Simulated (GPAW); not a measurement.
Ge3Pd:

```
Pd Ge
1.0
     4.14202    0.00000    0.00000
     0.00000    4.14202    0.00000
     0.00000    0.00000    4.14202
Pd Ge
1 3
Direct
  0.00000 0.00000 0.00000
  0.50000 0.50000 0.00000
  0.50000 0.00000 0.50000
  0.00000 0.50000 0.50000
```

The cell comes from a database or a generator and needn't be the stable form of this composition.

```yaml
Program: GPAW 26.7.0
Task: relaxation of cell and atoms
Functional: PBEsol
Dispersion: D3(BJ)
Potentials_or_basis: PAW data sets generated in the run's folder for this functional
Cutoff: 600 eV
Basis: pw
k_mesh: 7 × 7 × 7
Occupations: fermi-dirac, width 0.05 eV
Spin: no spin polarisation
```

At the start: pressure -8.4 GPa; volume 17.77 Å³/atom.

Task: How do energy, volume and symmetry change on relaxing?

Result: Over 4 steps the energy falls by 43.9 meV/atom and the volume is 16.27 Å³/atom (-8.4 %); space group Pm-3m (No. 221, to 0.05 Å).

Step by step:
| step | energy change (eV) | largest force (eV/Å) | pressure (GPa) | volume (Å³) |
| --- | --- | --- | --- | --- |
| 1 | 0.0000 | 0.0000 | -8.37 | 71.06 |
| 2 | -0.0353 | 0.0000 | -7.64 | 70.36 |
| 3 | -0.1715 | 0.0000 | 1.58 | 64.12 |
| 4 | -0.1756 | 0.0000 | -0.20 | 65.07 |

Final structure:
```
Pd Ge
1.0
     4.02211    0.00000    0.00000
     0.00000    4.02211    0.00000
     0.00000    0.00000    4.02211
Pd Ge
1 3
Direct
  0.00000 0.00000 0.00000
  0.50000 0.50000 0.00000
  0.50000 0.00000 0.50000
  0.00000 0.50000 0.50000
```

Caveat: the real-space grid changes only in steps as the cell moves; pairwise dispersion overbinds metals, which lowers pressure and volume.

Timing: the PBEsol+D3(BJ) cell relaxation behind this (4 atoms in its input) took 3.4 min of wall time on one thread of Intel Xeon at 2.5 GHz (Skylake/Cascade Lake). The host was shared with other jobs, which can slow a run.
